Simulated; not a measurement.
# BFH₅NSi: single points with varied inputs, part 2 of 2

Gaussian basis; the settings change from run to run.

## 7. BLYP/def2-mTZVPP

Set apart from the defaults: D3(BJ) dispersion, the search for lower states set to full.

The input, in.yaml:

```yaml
crystal:
  periodic: [false, false, false]
  atoms:
    - {symbol: F, position_ang: [0.626280, -0.318194, -1.983060]}
    - {symbol: B, position_ang: [1.015777, 0.557965, -1.049598]}
    - {symbol: N, position_ang: [0.395478, 0.508376, 0.204166]}
    - {symbol: Si, position_ang: [-0.865100, -0.601363, 0.692722]}
    - {symbol: H, position_ang: [1.874525, 1.344014, -1.324616]}
    - {symbol: H, position_ang: [0.709023, 1.180002, 0.887330]}
    - {symbol: H, position_ang: [-2.070825, -0.444313, -0.156751]}
    - {symbol: H, position_ang: [-0.397576, -2.006732, 0.612802]}
    - {symbol: H, position_ang: [-1.199083, -0.266156, 2.099903]}
basis:
  gaussian: {orbitals: def2-mTZVPP}
hamiltonian: {xc: {name: BLYP}, dispersion: d3bj}
scf: {lower_state_search: full}
output: {forces: true}
```

The run is started by

```
> dft run in.yaml --threads 2 --pin off --events-out ev --progress --plain --max-ram 4352MiB
```

The program printed:

```text
Functional definition: BLYP
  name "BLYP"
  cite "Becke, Phys. Rev. A 38, 3098 (1988) doi:10.1103/PhysRevA.38.3098"
  cite "Lee, Yang & Parr, Phys. Rev. B 37, 785 (1988) doi:10.1103/PhysRevB.37.785"
  parameter beta = 0.0042
  parameter a = 0.04918
  parameter b = 0.132
  parameter c = 0.2533
  parameter d = 0.349
  exchange = b88_x(beta = beta)
  correlation = lyp_c(a = a, b = b, c = c, d = d)
1014 factors; their error is unknown
mean field evaluation 1: about -12835.7434 eV, gradient 7.6e1 eV
mean field evaluation 2: about -12804.4578 eV, gradient 1.3e2 eV
mean field evaluation 4: about -12845.8267 eV, gradient 1.5e1 eV
mean field evaluation 8: about -12846.1680 eV, gradient 1.5e-1 eV
mean field evaluation 16: about -12846.1508 eV, gradient 8.4e-5 eV
mean field -12846.15080702 eV, -472.0873347244 hartree, gradient 1.7e-5 eV, S^2 0.000000; 0 other end points of the search recorded, 0 dependent functions left out
the calculation of the forces begins
reference -12846.15115991 eV, -472.0873476927 hartree; 20, 20 occupied and 99, 99 virtual orbitals, 1014 factors
Total energy: -12846.48807342 eV, -472.0997290357 hartree
Atom 0 at     0.626280    -0.318194    -1.983060 Å, force    -0.209416    -0.512915    -0.587958 eV/Å
Atom 1 at     1.015777     0.557965    -1.049598 Å, force     0.414626     0.497611     0.108745 eV/Å
Atom 2 at     0.395478     0.508376     0.204166 Å, force     0.099586     0.099937    -0.014452 eV/Å
Atom 3 at    -0.865100    -0.601363     0.692722 Å, force    -0.424618    -0.361605     0.189847 eV/Å
Atom 4 at     1.874525     1.344014    -1.324616 Å, force     0.024466     0.025880     0.000281 eV/Å
Atom 5 at     0.709023     1.180002     0.887330 Å, force     0.131899     0.282919     0.288200 eV/Å
Atom 6 at    -2.070825    -0.444313    -0.156751 Å, force    -0.036213     0.002475    -0.024779 eV/Å
Atom 7 at    -0.397576    -2.006732     0.612802 Å, force     0.012053    -0.042441    -0.002976 eV/Å
Atom 8 at    -1.199083    -0.266156     2.099903 Å, force    -0.012382     0.008137     0.043092 eV/Å
Dipole moment:    -0.014618     0.169663     0.377079 e Å
```

Run time: 0.95 s. Hardware: 2 threads of Intel Xeon 6975P-C, shared host.

Largest force 0.808 eV/Å, dipole 1.99 D.

## 8. r2SCAN0/aug-pcseg-2

Set apart from the defaults: multiplicity 3, restricted open-shell orbitals, relativity set to none.

in.yaml: that of step 7 with these lines changed.

```diff
@@ -13,5 +13,5 @@
 basis:
-  gaussian: {orbitals: def2-mTZVPP}
-hamiltonian: {xc: {name: BLYP}, dispersion: d3bj}
-scf: {lower_state_search: full}
+  gaussian: {orbitals: aug-pcseg-2}
+magnetization: {spin_polarized: false, initial_magnetization: 2}
+hamiltonian: {xc: {name: r2SCAN0}, pseudopotentials: {relativity: none}}
 output: {forces: true}
```

Launched as before.

The program printed:

```text
Functional definition: r2SCAN0
  name "r2SCAN0"
  cite "Bursch, Neugebauer, Ehlert & Grimme, J. Chem. Phys. 156, 134105 (2022) doi:10.1063/5.0086040"
  cite "Furness, Kaplan, Ning, Perdew & Sun, J. Phys. Chem. Lett. 11, 8208 (2020) doi:10.1021/acs.jpclett.0c02405"
  cite "Furness, Kaplan, Ning, Perdew & Sun, J. Phys. Chem. Lett. 11, 9248 (2020) doi:10.1021/acs.jpclett.0c03077"
  parent r2scan
  parameter a = 0.25
  parameter k0 = 0.174
  parameter k1 = 0.065
  parameter a1 = 4.9479
  exchange = (1 - a)*r2scan_x(k0 = k0, k1 = k1, a1 = a1) + a*exact_x
  correlation = r2scan_c
1228 factors; their error is unknown
mean field evaluation 1: about -12825.3264 eV, gradient 6.5e1 eV
mean field evaluation 2: about -12786.8772 eV, gradient 1.3e2 eV
mean field evaluation 4: about -12835.9884 eV, gradient 1.7e1 eV
mean field evaluation 8: about -12837.1264 eV, gradient 3.7e-1 eV
mean field evaluation 16: about -12837.1682 eV, gradient 5.4e-2 eV
mean field evaluation 32: about -12837.3134 eV, gradient 5.6e-1 eV
mean field evaluation 64: about -12837.1123 eV, gradient 1.3e0 eV
mean field evaluation 96: about -12831.3572 eV, gradient 3.5e1 eV
mean field evaluation 128: about -12837.1673 eV, gradient 2.1e-1 eV
mean field -12837.31595450 eV, -471.7626598827 hartree, gradient 6.9e-6 eV, S^2 2.000000; 9 other end points of the search recorded, 0 dependent functions left out
the calculation of the forces begins
reference -12837.31600307 eV, -471.7626616674 hartree; 21, 19 occupied and 282, 284 virtual orbitals, 1228 factors
Total energy: -12837.31600307 eV, -471.7626616674 hartree
Atom 0 at     0.626280    -0.318194    -1.983060 Å, force    -0.944015    -1.176541    -0.327233 eV/Å
Atom 1 at     1.015777     0.557965    -1.049598 Å, force     4.069619     1.879461    -5.069827 eV/Å
Atom 2 at     0.395478     0.508376     0.204166 Å, force    -2.614304    -0.523327     4.637938 eV/Å
Atom 3 at    -0.865100    -0.601363     0.692722 Å, force    -0.915390    -0.491746     0.996032 eV/Å
Atom 4 at     1.874525     1.344014    -1.324616 Å, force    -0.226367    -0.061535     0.370811 eV/Å
Atom 5 at     0.709023     1.180002     0.887330 Å, force     0.070105     0.105314     0.066846 eV/Å
Atom 6 at    -2.070825    -0.444313    -0.156751 Å, force     0.214974     0.108337    -0.227107 eV/Å
Atom 7 at    -0.397576    -2.006732     0.612802 Å, force     0.204705     0.116607    -0.231061 eV/Å
Atom 8 at    -1.199083    -0.266156     2.099903 Å, force     0.140674     0.043428    -0.216398 eV/Å
Dipole moment:    -0.542417    -0.079252     1.025076 e Å
```

Run time: 2.9 min. Hardware: 2 threads of Intel Xeon 6975P-C, shared host; peak memory 1.7 GiB.

Largest force 6.767 eV/Å, dipole 5.58 D.

## 9. PBE0-DH/6-31G*

This run has atoms shaken by 0.08 Å.

The input, in.yaml:

```yaml
crystal:
  periodic: [false, false, false]
  atoms:
    - {symbol: F, position_ang: [0.708802, -0.276896, -1.930451]}
    - {symbol: B, position_ang: [1.085918, 0.549072, -1.038218]}
    - {symbol: N, position_ang: [0.299208, 0.523365, 0.159616]}
    - {symbol: Si, position_ang: [-0.862103, -0.648591, 0.623177]}
    - {symbol: H, position_ang: [1.905119, 1.356342, -1.436365]}
    - {symbol: H, position_ang: [0.739510, 1.116572, 0.825571]}
    - {symbol: H, position_ang: [-2.022897, -0.430985, -0.237088]}
    - {symbol: H, position_ang: [-0.405715, -1.995448, 0.629451]}
    - {symbol: H, position_ang: [-1.130240, -0.244342, 2.085633]}
basis:
  gaussian: {orbitals: "6-31G*"}
hamiltonian: {xc: {name: PBE0-DH}}
```

The command is unchanged.

The program printed:

```text
Functional definition: PBE0-DH
  name "PBE0-DH"
  cite "Brémond & Adamo, J. Chem. Phys. 135, 024106 (2011) doi:10.1063/1.3604569"
  cite "Perdew, Burke & Ernzerhof, Phys. Rev. Lett. 77, 3865 (1996) doi:10.1103/PhysRevLett.77.3865"
  parameter a = 1/2
  parameter c = 1/8
  exchange = (1 - a)*pbe_x + a*exact_x
  correlation = (1 - c)*pbe_c + c*(mp2_os + mp2_ss)
726 factors; integrals over basis functions are off by at most 9.3e-4 eV
mean field evaluation 1: about -12828.5211 eV, gradient 4.3e1 eV
mean field evaluation 2: about -12828.8860 eV, gradient 4.3e1 eV
mean field evaluation 4: about -12832.2115 eV, gradient 2.9e0 eV
mean field evaluation 8: about -12832.2399 eV, gradient 2.8e-1 eV
mean field evaluation 16: about -12832.2401 eV, gradient 7.9e-6 eV
mean field -12832.24008536 eV, -471.5761251323 hartree, gradient 8.7e-6 eV, S^2 0.000000; 0 other end points of the search recorded, 0 dependent functions left out
8 core orbitals not correlated: weight in the atoms' cores, before any rotation towards them, 1.000 or more for the frozen orbitals, at most 0.000 for the correlated occupied ones
reference -12832.24010119 eV, -471.5761257139 hartree; 12, 12 occupied and 54, 54 virtual orbitals, 726 factors
second order -16.29814056 eV of doubles, -0.00000000 eV of singles
Total energy: -12834.27736876 eV, -471.6509939161 hartree
```

It took 0.95 s on 2 threads of Intel Xeon 6975P-C, shared host.

## 10. LC-wPBE/pcseg-2

Options: atoms shaken by 0.15 Å, high accuracy.

The input, in.yaml:

```yaml
crystal:
  periodic: [false, false, false]
  atoms:
    - {symbol: F, position_ang: [0.587565, -0.497598, -2.026521]}
    - {symbol: B, position_ang: [0.791399, 0.428714, -1.135139]}
    - {symbol: N, position_ang: [0.510257, 0.356135, 0.094016]}
    - {symbol: Si, position_ang: [-1.046318, -0.632477, 0.725969]}
    - {symbol: H, position_ang: [2.046963, 1.249378, -1.223516]}
    - {symbol: H, position_ang: [0.641142, 0.922032, 0.938361]}
    - {symbol: H, position_ang: [-2.194971, -0.333639, 0.064552]}
    - {symbol: H, position_ang: [-0.500131, -1.994779, 0.554942]}
    - {symbol: H, position_ang: [-1.154691, -0.185576, 1.974210]}
basis:
  gaussian: {orbitals: pcseg-2}
hamiltonian: {xc: {name: LC-wPBE}}
accuracy: high
output: {forces: true}
```

Same command.

The program printed:

```text
Functional definition: LC-wPBE
  name "LC-wPBE"
  cite "Vydrov & Scuseria, J. Chem. Phys. 125, 234109 (2006) doi:10.1063/1.2409292"
  cite "Heyd & Scuseria, J. Chem. Phys. 120, 7274 (2004) doi:10.1063/1.1668634"
  cite "Ernzerhof & Perdew, J. Chem. Phys. 109, 3313 (1998) doi:10.1063/1.476928"
  cite "Perdew, Burke & Ernzerhof, Phys. Rev. Lett. 77, 3865 (1996) doi:10.1103/PhysRevLett.77.3865"
  parent pbe
  parameter omega = 0.4/bohr
  exchange = pbe_x_sr(omega) + exact_x_lr(omega)
  correlation = pbe_c
3519 factors; integrals over basis functions are off by at most 5.4e-9 eV
659 factors; integrals over basis functions are off by at most 2.5e-9 eV
mean field evaluation 1: about -12833.9178 eV, gradient 5.7e1 eV
mean field evaluation 2: about -12834.3187 eV, gradient 5.5e1 eV
mean field evaluation 4: about -12839.7871 eV, gradient 1.4e0 eV
mean field evaluation 8: about -12839.7831 eV, gradient 3.7e-2 eV
mean field evaluation 16: about -12839.7831 eV, gradient 3.5e-5 eV
mean field -12839.78310581 eV, -471.8533260211 hartree, gradient 8.4e-8 eV, S^2 0.000000; 0 other end points of the search recorded, 0 dependent functions left out
the calculation of the forces begins
reference -12839.78310581 eV, -471.8533260211 hartree; 20, 20 occupied and 174, 174 virtual orbitals, 3519 factors
Total energy: -12839.78310581 eV, -471.8533260211 hartree
Atom 0 at     0.587565    -0.497598    -2.026521 Å, force    -1.148929    -0.747771    -1.403957 eV/Å
Atom 1 at     0.791399     0.428714    -1.135139 Å, force     7.631241     3.017901    -4.395087 eV/Å
Atom 2 at     0.510257     0.356135     0.094016 Å, force    -6.479912    -1.592804     8.931111 eV/Å
Atom 3 at    -1.046318    -0.632477     0.725969 Å, force     5.222728    -0.931954    -3.140783 eV/Å
Atom 4 at     2.046963     1.249378    -1.223516 Å, force    -2.870063    -1.279724    -0.778750 eV/Å
Atom 5 at     0.641142     0.922032     0.938361 Å, force     0.870314     0.227863    -1.530129 eV/Å
Atom 6 at    -2.194971    -0.333639     0.064552 Å, force    -2.330033     0.483057    -1.616565 eV/Å
Atom 7 at    -0.500131    -1.994779     0.554942 Å, force    -0.607890    -0.205436     0.229789 eV/Å
Atom 8 at    -1.154691    -0.185576     1.974210 Å, force    -0.287456     1.028867     3.704371 eV/Å
Dipole moment:    -0.563243    -0.013638     0.636284 e Å
```

Wall time 11 s (2 threads of Intel Xeon 6975P-C, shared host); peak memory 1.1 GiB.

Largest force 11.149 eV/Å, dipole 4.08 D.

## 11. The runs in one table

```csv
level,charge,multiplicity,geometry,functions,energy (eV),time
HSE06/def2-TZVP,0,3,shaken,160,-12830.353,7.5 s
PBEsol/STO-3G,0,1,relaxed,29,-12644.015,0.3 s
SVWN5/6-31G*,0,1,shaken,74,-12774.651,0.7 s
B3LYP/6-31G*,0,1,shaken,74,-12842.620,0.7 s
revPBE0/STO-3G,0,3,relaxed,29,-12676.396,1.2 s
BLYP/def2-mTZVPP,0,1,relaxed,119,-12846.488,0.95 s
r2SCAN0/aug-pcseg-2,0,3,relaxed,303,-12837.316,2.9 min
PBE0-DH/6-31G*,0,1,shaken,74,-12834.277,0.95 s
LC-wPBE/pcseg-2,0,1,shaken,194,-12839.783,11 s
```

## 12. Summary of results

The summary covers parts 1 to 2.

| quantity | value |
| --- | --- |
| runs | 9 |
| quickest | PBEsol/STO-3G, 0.3 s |
| slowest | r2SCAN0/aug-pcseg-2, 2.9 min |
| spread of total energies, same state and geometry | 202.5 eV |

In words: r2SCAN0/aug-pcseg-2 took 577 times as long as PBEsol/STO-3G. The jobs differ in tasks and options as well as level. Total energies at one charge and spin differ by 202 eV between levels, so only differences within one level mean anything. At the PBE0-D4/def2-TZVP geometry and in the same state, runs without warnings or point charges leave forces up to 0.81 eV/Å (BLYP/def2-mTZVPP), against 11.1 eV/Å where the atoms were moved.
